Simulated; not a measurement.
# Te4Pt3: Sn on a Pt site, part 2 of 4

What does Sn on a Pt site do to the electrons of Te4Pt3? The defect is relaxed in a supercell and its densities are compared with the perfect crystal's.

DFT PBE, scalar-relativistic, plane waves, PAW. Earlier steps stand in the parts before.

## (3) Relaxing the defect cell

Atoms within 3.2 Å of the site are nudged at random by about 0.03 Å and given small starting moments, so that symmetry and spin can break.

input.yaml: that of step 2 with these lines changed.

```diff
@@ -18,15 +18,15 @@
     - { symbol: Te, position: [0.943, 0.166667, 0.329] }
-    - { symbol: Te, position: [0.705, 0.666667, 0.115] }
-    - { symbol: Te, position: [0.205, 0.833333, 0.115] }
+    - { symbol: Te, position: [0.7081396214, 0.6693739281, 0.116157051], spin: 0.5 }
+    - { symbol: Te, position: [0.2049160704, 0.8369982112, 0.1175223423], spin: 0.5 }
     - { symbol: Te, position: [0.705, 0.333333, 0.115] }
-    - { symbol: Te, position: [0.205, 0.5, 0.115] }
+    - { symbol: Te, position: [0.2120040369, 0.5005606897, 0.1160728309], spin: 0.5 }
     - { symbol: Te, position: [0.705, 0.0, 0.115] }
     - { symbol: Te, position: [0.205, 0.166667, 0.115] }
-    - { symbol: Te, position: [0.295, 0.666667, 0.885] }
-    - { symbol: Te, position: [0.795, 0.833333, 0.885] }
+    - { symbol: Te, position: [0.2940994969, 0.6697807912, 0.8862393585], spin: 0.5 }
+    - { symbol: Te, position: [0.8041698609, 0.8338666622, 0.8836227461], spin: 0.5 }
     - { symbol: Te, position: [0.295, 0.333333, 0.885] }
-    - { symbol: Te, position: [0.795, 0.5, 0.885] }
+    - { symbol: Te, position: [0.7900363825, 0.4956831948, 0.8849843197], spin: 0.5 }
     - { symbol: Te, position: [0.295, 0.0, 0.885] }
     - { symbol: Te, position: [0.795, 0.166667, 0.885] }
-    - { symbol: Pt, position: [0.0, 0.666667, 0.0] }
+    - { symbol: Sn, position: [-0.0021246042, 0.6634638924, 0.0020573517], spin: 0.5 }
     - { symbol: Pt, position: [0.5, 0.833333, 0.0] }
@@ -48,2 +48,4 @@
     - { symbol: Pt, position: [0.646, 0.166667, 0.438] }
+magnetization:
+  spin_polarized: true
 basis:
@@ -61,5 +63,10 @@
   stress: false
-  eigenvalues: true
+  eigenvalues: false
   bader: false
-  write_density: true
+  write_density: false
   volumetric_format: npy
+  populations: true
+relax:
+  adjacent_minimum: "off"
+  max_steps: 30
+  f_tol: 0.05
```

On the command line:

```
$ dft run input.yaml --threads 8 --pin off --max-ram 16384MiB --backend cpu --events-out ev --progress --plain --runs-dir out
```

The program printed:

```text
settings of this run that can trade accuracy for cost: output.eigenvalues: false. Do not mix this run's numbers with those of runs without the same settings; the input reference describes each key
Warning: RAYON_NUM_THREADS=8 ignored (pool sized by the plan → 8); use --threads N
Engine: dft, aarch64-unknown-linux-gnu
Pseudopotentials: kind: paw
Pseudopotential: Te, paw, valence charge 16, recommended cutoff 420 eV (normal), Te.paw
Pseudopotential: Sn, paw, valence charge 14, recommended cutoff 420 eV (normal), Sn.paw
Pseudopotential: Pt, paw, valence charge 18, recommended cutoff 420 eV (normal), Pt.paw
Functional definition: PBE
  parameter kappa = 0.804
  parameter beta = 0.06672455060314922
  exchange = pbe_x(kappa = kappa, mu = beta*pi^2/3)
  correlation = pbe_c(beta = beta)
Crystal: 42 atoms, lattice volume = 974.881 Å³
Basis set: ecut = 420 eV, 19017 PW (Γ), exchange–correlation on 96×160×162 points (8 copies of the dense FFT grid, shifted against one another)
Bands: 425, of which v1, the nominal top of the filled ones, is band 352 counted from 1 (351 counted from 0)
Symmetry: 1 space group operations
Space group: P1 (ITA 1), of the structure as read, at distance tolerance 9.9e-5 Å
Magnetic group: BNS 1.1 (UNI 1), of the structure as read, at distance tolerance 9.9e-5 Å
k-points: 2
Non-local potential: Te, projectors of the file, l = 0: 2, l = 1: 2, l = 2: 2, l = 3: 2
Non-local potential: Sn, projectors of the file, l = 0: 2, l = 1: 2, l = 2: 2, l = 3: 2
Non-local potential: Pt, projectors of the file, l = 0: 3, l = 1: 2, l = 2: 2, l = 3: 1
PAW form: soft (Blöchl's): semilocal exchange-correlation on the pseudo side does not see the compensation charge
PAW one-centre angular grid: Te, 590 points (default); XC on 64 Gauss nodes
PAW one-centre angular grid: Sn, 590 points (default); XC on 64 Gauss nodes
PAW one-centre angular grid: Pt, 590 points (default); XC on 64 Gauss nodes
Initial density: superposition of atomic densities (chi_scale 0.1, normalization cell)
Starting moments: Σ|m| = 3.5 μB on 7 of 42 sites
Initial wavefunctions: pseudopotential atomic-orbital guess
Functional: x = pbe(κ = 0.804, μ = 0.2195149727645171), c = pbe(β = 0.06672455060314922)
SCF iter   1: F=—  HF=-386449.369031 eV  |F-HF|=—  |Δ(HF+E_count)|=         —  Δρ=2.78e-2 (↑2.78e-2 ↓2.75e-2)  dr2=2.72e1  dr2_m=9.86e-2  M=0.780 μB ∫|m|=1.237 μB  β_m=0.30  ethr=3.10e-3  ⟨swp⟩=6.0  Hψ=6208  notcnv=0  defer=36
Mixer restart at iter 1: flushing history
preconditioner: auto → Resta (q_TF=auto, 2.584 Å⁻¹)  ε∞=6.8  [insulator: Δε(μ)=0.091 eV  Ē_g=8.781 eV  σ=0.050 eV  W_gap=0.60  n_scr=276 (ndim 8)  ℏωp=21.2 eV  f_vac=0.004  D(μ)=19.80/eV (n_scr^D=116)  ε∞_Penn≈6.8]
spin=Collinear: Resta preconditioning applied to the charge; magnetization (m = ρ↑ − ρ↓) channel mixes plain (no charge-response kernel on spin).
SCF iter   2: F=—  HF=-386446.009796 eV  |F-HF|=—  |Δ(HF+E_count)|=    3.36e0  Δρ=1.63e-2 (↑1.63e-2 ↓1.63e-2)  dr2=7.03e0  dr2_m=5.72e-2  M=0.590 μB ∫|m|=1.000 μB  β_m=0.44  ethr=3.10e-3  ⟨swp⟩=2.0  Hψ=2053  notcnv=0  defer=249
SCF iter   3: F=—  HF=-386445.377024 eV  |F-HF|=—  |Δ(HF+E_count)|=   6.33e-1  Δρ=6.54e-3 (↑6.40e-3 ↓6.54e-3)  dr2=1.27e0  dr2_m=1.41e-2  M=0.384 μB ∫|m|=0.620 μB  β_m=0.65  ethr=9.99e-4  ⟨swp⟩=2.0  Hψ=2202  notcnv=0  defer=255
SCF iter   4: F=—  HF=-386445.429105 eV  |F-HF|=—  |Δ(HF+E_count)|=   5.21e-2  Δρ=2.09e-3 (↑2.06e-3 ↓2.09e-3)  dr2=5.15e-1  dr2_m=8.25e-4  M=0.160 μB ∫|m|=0.258 μB  β_m=0.57  ethr=1.80e-4  ⟨swp⟩=2.0  Hψ=2056  notcnv=0  defer=256
SCF iter   5: F=—  HF=-386445.393886 eV  |F-HF|=—  |Δ(HF+E_count)|=   3.52e-2  Δρ=6.99e-4 (↑6.35e-4 ↓6.99e-4)  dr2=1.82e-2  dr2_m=3.34e-4  M=0.107 μB ∫|m|=0.178 μB  β_m=0.72  ethr=7.32e-5  ⟨swp⟩=2.0  Hψ=1724  notcnv=0  defer=256
SCF iter   6: F=—  HF=-386445.400242 eV  |F-HF|=—  |Δ(HF+E_count)|=         —  Δρ=2.80e-4 (↑2.72e-4 ↓2.80e-4)  dr2=2.75e-3  dr2_m=6.19e-5  M=0.046 μB ∫|m|=0.073 μB  β_m=0.72  ethr=2.58e-6  ⟨swp⟩=2.0  Hψ=2329  notcnv=0  defer=256
SCF iter   7: F=—  HF=-386445.401788 eV  |F-HF|=—  |Δ(HF+E_count)|=   1.55e-3  Δρ=1.32e-4 (↑1.29e-4 ↓1.32e-4)  dr2=8.78e-4  dr2_m=1.68e-5  M=0.028 μB ∫|m|=0.043 μB  β_m=0.86  ethr=3.91e-7  ⟨swp⟩=2.0  Hψ=2233  notcnv=0  defer=256
SCF iter   8: F=—  HF=-386445.402333 eV  |F-HF|=—  |Δ(HF+E_count)|=   5.45e-4  Δρ=9.79e-5 (↑9.74e-5 ↓9.79e-5)  dr2=9.95e-4  dr2_m=3.74e-6  M=0.014 μB ∫|m|=0.021 μB  β_m=0.77  ethr=1.25e-7  ⟨swp⟩=2.5  Hψ=2988  notcnv=0  defer=256
SCF iter   9: F=—  HF=-386445.402354 eV  |F-HF|=—  |Δ(HF+E_count)|=   2.09e-5  Δρ=2.08e-5 (↑2.08e-5 ↓1.95e-5)  dr2=4.08e-5  dr2_m=4.99e-7  M=0.005 μB ∫|m|=0.007 μB  β_m=0.78  ethr=1.25e-7  ⟨swp⟩=2.0  Hψ=2133  notcnv=0  defer=256
SCF iter  10: F=-386445.402350 eV  HF=-386445.402364 eV  |F-HF|=1.48e-5  |Δ(HF+E_count)|=   1.09e-5  Δρ=1.26e-5 (↑1.25e-5 ↓1.26e-5)  dr2=1.89e-5  dr2_m=1.43e-7  M=0.002 μB ∫|m|=0.004 μB  ethr=5.79e-9  ⟨swp⟩=2.0  Hψ=4483  notcnv=0
WARN: the starting moments were not kept: the SCF closed with an absolute magnetisation of 3.6e-3 μB, where they sum to 3.5 μB in size (7 sites). That is at most 0.1 of that sum. Measured as dr2_m measures the in/out step, that magnetisation stands 9.2e-8 eV from none, at or under the dr2_threshold of 6.3e-5 eV: it is no larger than a step whose dr2_m would equal this threshold. The system may hold no moment; this SCF shows only that its start led to no more than that. To try another start: raise the starting moments (crystal.atoms[].spin, magnetization.per_species, magnetization.initial_magnetization, or on a non-collinear deck that types none of these the spinor_matrix: blocks that start its atoms; where the total moment is fixed, keep their sum and leave initial_magnetization as it is; typed ones take the place of any that the run laid by itself, positive ones on a crystal's lanthanoids without a Hubbard term where scf.initial_density.shell_occupations: [] is typed) or, if the notice of its spin-set hold's release reads "site moments contracting" or "site moments show no strong build", lengthen the hold (scf.mixing.spin_hold: { on: { confirm: 4 } }). Each may lead to a state that holds a moment. A second SCF, from the converged charge density, with the starting moments and any scf.initial_density.shell_occupations laid on it anew, would have followed, and was not run: the deck does not ask for one (magnetization.retry_lost_moments is false, the default). To let it run, set magnetization.retry_lost_moments: true and run the deck again, where that key's refused combinations let it; where memory then withholds it, that run's warning says so.
SCF 1 converged in 10 iterations: F = -386445.402350 eV  dr2 = 1.89e-5
relax step   1: F+E_penalty+E_count = -386445.40234972 eV  Δ(F+E_penalty+E_count) = +0.000e0 eV  max|allowed force component| = 1.940e0 eV/Å  Δτ_max = 0.0000 Å  (10 SCF iters, dr2 threshold 6.25e-5 eV, accepted)
[... 15 lines left out ...]
relax step   2: F+E_penalty+E_count = -386446.92800118 eV  Δ(F+E_penalty+E_count) = -1.526e0 eV  max|allowed force component| = 4.762e-1 eV/Å  Δτ_max = 0.1965 Å  (7 SCF iters, dr2 threshold 1.00e-4 eV, accepted)
[... 12 lines left out ...]
relax step   3: F+E_penalty+E_count = -386446.81115095 eV  Δ(F+E_penalty+E_count) = +1.169e-1 eV  max|allowed force component| = 6.012e-1 eV/Å  Δτ_max = 0.1482 Å  (8 SCF iters, dr2 threshold 1.42e-5 eV, rejected (line search))
[... 13 lines left out ...]
relax step   4: F+E_penalty+E_count = -386447.06949018 eV  Δ(F+E_penalty+E_count) = -1.415e-1 eV  max|allowed force component| = 1.114e-1 eV/Å  Δτ_max = 0.0712 Å  (9 SCF iters, accepted)
[... 13 lines left out ...]
relax step   5: F+E_penalty+E_count = -386447.07067817 eV  Δ(F+E_penalty+E_count) = -1.188e-3 eV  max|allowed force component| = 7.235e-2 eV/Å  Δτ_max = 0.0305 Å  (9 SCF iters, accepted)
[... 13 lines left out ...]
relax step   6: F+E_penalty+E_count = -386447.07269150 eV  Δ(F+E_penalty+E_count) = -2.013e-3 eV  max|allowed force component| = 6.086e-2 eV/Å  Δτ_max = 0.0251 Å  (9 SCF iters, accepted)
[... 13 lines left out ...]
relax step   7: F+E_penalty+E_count = -386447.07820848 eV  Δ(F+E_penalty+E_count) = -5.517e-3 eV  max|allowed force component| = 2.961e-2 eV/Å  Δτ_max = 0.0231 Å  (9 SCF iters, accepted)
SCF converged after 9 iterations
Magnetization: 0.0000 μB (352.0000 up, 352.0000 down)
Absolute magnetization: 0.0000 μB (∫|ρ↑−ρ↓|, with the PAW one-centre terms)
Spin contamination: 0.0000 ħ² per cell (⟨S²⟩ above its minimum at these occupations)
Per-site moments (μB) at R_I (Å): [(1.0355721867323826e-8, 1.0629013810841448), (7.32887739702089e-9, 1.0662701678222177), (-1.9777598583731946e-8, 1.06839163005898), (5.9361703627631296e-9, 1.0663158543303648), (-9.312665164801269e-9, 1.0682983305453095), (1.1161037965043793e-9, 1.063539038322053), (-1.4741515315776025e-8, 1.063279497675816), (-1.1138399492037945e-8, 1.0666698403329677), (1.3209267290276929e-8, 1.0685304936988904), (-3.3533655360494863e-9, 1.0667349412744005), (1.3689944996446921e-8, 1.068455263640638), (-1.2250818244179711e-9, 1.0634725468300237), (1.9503297307320773e-8, 1.1073898357466632), (4.0339489670036633e-8, 1.1010934266685257), (-2.0548844979973767e-9, 1.1001825964691614), (4.608373075978376e-8, 1.1011144811276372), (-5.9982965252473584e-9, 1.1002482666201985), (3.110705950202677e-8, 1.1030751371655174), (-6.033203091413427e-10, 1.1082715094342162), (-3.2326841629305565e-8, 1.1004714988177176), (3.5072658777599323e-9, 1.100461904030084), (-3.593285406354754e-8, 1.1007065506601017), (3.596143378624386e-9, 1.1005180560022036), (-3.603469568744819e-8, 1.1030095621155935), (-4.2268948404248e-9, 1.1776115234511906), (-1.908115941183139e-8, 1.1004714988177176), (-1.5534667356207893e-8, 1.1001825964691614), (-4.1464647456078535e-8, 1.1007065506601017), (-2.7909510859212765e-9, 1.1002482666201985), (1.2864403550194334e-8, 1.1030095621155935), (2.2869515573970836e-8, 1.0629013810841448), (-1.0813346635480123e-8, 1.0662701678222177), (-2.3953024714672453e-8, 1.06839163005898), (-8.160664482768898e-9, 1.0663158543303648), (-2.1312685046564074e-8, 1.0682983305453095), (-2.0153726922432695e-8, 1.063539038322053), (-2.1456350528899495e-8, 1.063279497675816), (4.1284524850845895e-9, 1.0666698403329677), (1.4729894638173073e-8, 1.0685304936988904), (7.239066479095098e-10, 1.0667349412744005), (1.6406272710027028e-8, 1.068455263640638), (1.466771156404305e-8, 1.0634725468300237)]
Free energy (F): -386447.078208 eV
Harris-Foulkes:  -386447.078208 eV  (|F-HF|=3.20e-9)
Internal energy: -386447.074864 eV  (E = F + TS)
E sigma→0 (E₀):  -386447.076536 eV
Entropy (-TS):   -0.003345 eV (-0.080 meV/atom)
Fermi energy:    14.466894 eV
--- Per-component energies (eV) ---
  E_band       = -9368.618703
  E_kinetic    = 15419.706500
  E_local      = -68469.061711  (includes V_loc(G=0)·N_el)
  E_nonlocal   = -4088.260180
  E_hartree    = 34976.855026
  E_xc         = -7842.696309
  E_vxc        = -7780.916879  (∫ρ·V_xc dr)
  E_paw        = -276765.230713  (= ΣΔE_a)
  E_vpaw       = -14403.796774  (= ΣTr[D̂ρ^β])
  E_aug_tail   = -0.001065  (compensation charges beyond the density's cutoff)
  E_ewald      = -79678.386412
  E_smearing   = -0.003345  (= −TS)
  E_closure    = 0.000000  (closes the sum)
  Σ components = -386447.078208   (vs F -386447.078208, Δ=0.00e0)
--- Forces (eV/Å), atoms counted from 1 ---
  atom   1  Te    -0.00230719     0.00002009    -0.00202991
  atom   2  Te    -0.00473034    -0.00006615     0.00740128
  atom   3  Te     0.00379696     0.00376202     0.00460397
  atom   4  Te     0.00611346    -0.00209935     0.00726703
  atom   5  Te    -0.00690348     0.00695540     0.00992502
  atom   6  Te     0.00055217    -0.00657077    -0.00035707
  atom   7  Te    -0.00101625    -0.00089234    -0.00746783
  atom   8  Te     0.00211538     0.00393873    -0.00967571
  atom   9  Te    -0.01014966     0.01148149     0.00981563
  atom  10  Te     0.00097640     0.00591856    -0.00854601
  atom  11  Te     0.00653134     0.00938446     0.00639871
  atom  12  Te    -0.00038928     0.00462394     0.00049652
  atom  13  Te    -0.00184344    -0.02313831     0.01178705
  atom  14  Te     0.00042712    -0.00058372     0.00158800
  atom  15  Te     0.00086774     0.00210522    -0.00010284
  atom  16  Te     0.00424308    -0.00326182    -0.00236124
  atom  17  Te    -0.00437267     0.00104373     0.00156483
  atom  18  Te    -0.00046839    -0.00047706    -0.00903619
  atom  19  Te    -0.00047590    -0.01457322    -0.00455191
  atom  20  Te     0.02475130    -0.01030983    -0.01286876
  atom  21  Te    -0.00813603    -0.00364614     0.00382553
  atom  22  Te    -0.01656884    -0.00328848    -0.01065174
  atom  23  Te     0.00609972    -0.00305529     0.00231741
  atom  24  Te    -0.00052714    -0.00173907    -0.00651993
  atom  25  Sn    -0.00332568     0.02692289    -0.00633767
  atom  26  Pt    -0.00500333     0.00819486    -0.00331987
  atom  27  Pt     0.00656637    -0.00291633     0.00810517
  atom  28  Pt     0.00943599     0.00675629    -0.00132108
  atom  29  Pt    -0.01376290    -0.00357755     0.00886892
  atom  30  Pt    -0.00088884     0.01170217     0.00677835
  atom  31  Pt    -0.00009553     0.01365433    -0.02960725
  atom  32  Pt    -0.00509002     0.01180281    -0.00594356
  atom  33  Pt     0.00100846     0.01409988    -0.02093982
  atom  34  Pt     0.00620213     0.00983518    -0.00643165
  atom  35  Pt     0.00343829     0.01108150    -0.01951074
  atom  36  Pt    -0.00034899     0.00769238    -0.00281434
  atom  37  Pt    -0.00019761    -0.02641007     0.02462203
  atom  38  Pt    -0.00243686    -0.01122318     0.01363510
  atom  39  Pt     0.00131764    -0.01764797     0.01640316
  atom  40  Pt     0.00303550    -0.01171852     0.01406652
  atom  41  Pt     0.00062898    -0.01486400     0.01534251
  atom  42  Pt     0.00093095    -0.00893537    -0.00442074
  max |Σ_I F_I| component: 1.87e-5 eV/Å
--- Relaxed structure (7 steps of the walk, 6 accepted, 0 SCFs on fresh bases) ---
  F+E_penalty+E_count = -386447.07820848 eV   max|allowed force component| = 2.961e-2 eV/Å
  atoms:
    - { symbol: Te, position: [0.5557599074272956, 0.6667120856050401, 0.6583334002321012] }
    - { symbol: Te, position: [0.06067990968383122, 0.8349669306014069, 0.6656823128392644] }
    - { symbol: Te, position: [0.5584373540015684, 0.3317445021524326, 0.6631339836629989] }
    - { symbol: Te, position: [0.06061548819505322, 0.4985779721399955, 0.6657218842634953] }
    - { symbol: Te, position: [0.5585499683655846, 0.0017429297071329438, 0.6632497377592512] }
    - { symbol: Te, position: [0.06656874426623138, 0.1667806523961926, 0.6690290109758817] }
    - { symbol: Te, position: [0.44508076091463844, 0.6667452032182687, 0.34198580042607585] }
    - { symbol: Te, position: [0.9402237692542608, 0.8350218359986611, 0.33457762017391696] }
    - { symbol: Te, position: [0.44282382438671364, 0.33167252920902796, 0.3373802329435367] }
    - { symbol: Te, position: [0.9402616156138649, 0.4985292757503645, 0.33462090928518917] }
    - { symbol: Te, position: [0.44278186208401515, 0.0018015844642273106, 0.3373818346409898] }
    - { symbol: Te, position: [0.9344786156281514, 0.16674433218022164, 0.33116290723344627] }
    - { symbol: Te, position: [0.6879783177638045, 0.66671228659861, 0.12570106474891735] }
    - { symbol: Te, position: [0.2229059194204075, 0.8442697507954197, 0.12700578995150422] }
    - { symbol: Te, position: [0.7078627504489233, 0.3330985468149341, 0.11669138551270485] }
    - { symbol: Te, position: [0.22285067004071785, 0.4892201359017084, 0.12694949597920482] }
    - { symbol: Te, position: [0.7078463944863808, 0.0002944508447874528, 0.1167492236121396] }
    - { symbol: Te, position: [0.20774301355955943, 0.16669193907391888, 0.11732876173620474] }
    - { symbol: Te, position: [0.31145006485874854, 0.6667314504983215, 0.8742787282714679] }
    - { symbol: Te, position: [0.7767386246314949, 0.8446665751368916, 0.8731233368304696] }
    - { symbol: Te, position: [0.2922745272284045, 0.3328630766081721, 0.8837919972555534] }
    - { symbol: Te, position: [0.776910127729004, 0.48884664134315176, 0.8731411859661018] }
    - { symbol: Te, position: [0.29220507990247824, 0.0005453945167968219, 0.8837739659251691] }
    - { symbol: Te, position: [0.7924770513104543, 0.16669244013286555, 0.8830275611494143] }
    - { symbol: Sn, position: [6.454218845353683e-5, 0.6667289681589775, -0.0001049313641661626] }
    - { symbol: Pt, position: [0.4999547846641585, 0.8337328759501401, 5.144898073477106e-5] }
    - { symbol: Pt, position: [2.8845254705147123e-5, 0.33243928685057506, 0.0002549055526269022] }
    - { symbol: Pt, position: [0.49998016303765724, 0.4997326433488542, 4.157483366731792e-5] }
    - { symbol: Pt, position: [-1.1485118950668383e-5, 0.0009411941260151922, 0.00027527820893254233] }
    - { symbol: Pt, position: [0.5003250029373432, 0.16668875154299057, 0.0003258744581996659] }
    - { symbol: Pt, position: [0.8588088423932194, 0.6667624483373974, 0.5623083623131984] }
    - { symbol: Pt, position: [0.3530643036703045, 0.8350327806411276, 0.5598373740423923] }
    - { symbol: Pt, position: [0.8586417441383573, 0.3315309759267603, 0.5629051867827025] }
    - { symbol: Pt, position: [0.3529340754058127, 0.4984824806406395, 0.5598110296334121] }
    - { symbol: Pt, position: [0.8586151274804128, 0.0020371854920518922, 0.5629364538250113] }
    - { symbol: Pt, position: [0.35340347551334006, 0.16672385292622305, 0.5597545164298702] }
    - { symbol: Pt, position: [0.1418855364674608, 0.6667794456549425, 0.4380120855494965] }
    - { symbol: Pt, position: [0.6478597989719849, 0.8349800911560016, 0.44056413105479986] }
    - { symbol: Pt, position: [0.14226410975919987, 0.3314706191059872, 0.43736026593425925] }
    - { symbol: Pt, position: [0.6478162923715807, 0.49853217916116077, 0.4405641378834537] }
    - { symbol: Pt, position: [0.14227386198404962, 0.0020355398407441573, 0.43738009330628924] }
    - { symbol: Pt, position: [0.6478274824793259, 0.166756529050863, 0.4405560814001211] }
--- Löwdin populations: 42 sites ---
  site symbol       q [e]    m [muB]
     0     Te     15.8911     0.0000
     1     Te     15.9396     0.0000
     2     Te     15.9012    -0.0000
     3     Te     15.9393     0.0000
     4     Te     15.9009    -0.0000
     5     Te     15.9363     0.0000
     6     Te     15.8897    -0.0000
     7     Te     15.9395    -0.0000
     8     Te     15.9021     0.0000
     9     Te     15.9392    -0.0000
    10     Te     15.9020     0.0000
    11     Te     15.9356    -0.0000
    12     Te     15.9711     0.0000
    13     Te     16.0070     0.0000
    14     Te     15.9494    -0.0000
    15     Te     16.0071     0.0000
    16     Te     15.9493    -0.0000
    17     Te     15.9373     0.0000
    18     Te     15.9696    -0.0000
    19     Te     16.0059    -0.0000
    20     Te     15.9504     0.0000
    21     Te     16.0061    -0.0000
    22     Te     15.9503     0.0000
    23     Te     15.9378    -0.0000
    24     Sn     13.8248    -0.0000
    25     Pt     17.7597    -0.0000
    26     Pt     17.7624    -0.0000
    27     Pt     17.7598    -0.0000
    28     Pt     17.7623    -0.0000
    29     Pt     17.7761     0.0000
    30     Pt     17.8862     0.0000
    31     Pt     17.8774     0.0000
    32     Pt     17.9001    -0.0000
    33     Pt     17.8773     0.0000
    34     Pt     17.9001    -0.0000
    35     Pt     17.8913    -0.0000
    36     Pt     17.8861    -0.0000
    37     Pt     17.8771    -0.0000
    38     Pt     17.9002     0.0000
    39     Pt     17.8770    -0.0000
    40     Pt     17.9002     0.0000
    41     Pt     17.8906     0.0000
  spilling = 0.005730 (of n_electrons = 704.000000)
settings of this run that can trade accuracy for cost: output.eigenvalues: false. Do not mix this run's numbers with those of runs without the same settings; the input reference describes each key
```

It took 2.8 min on 8 threads of Arm Neoverse V2, shared host; peak memory 5.9 GiB.

```csv
step,energy from step 1 (eV),largest force component (eV/Å)
1,0.000,1.940
2,-1.526,0.476
3,-1.409,0.601
4,-1.667,0.111
5,-1.668,0.072
6,-1.670,0.061
7,-1.676,0.030
```

(Continued in part 3 of 4.)
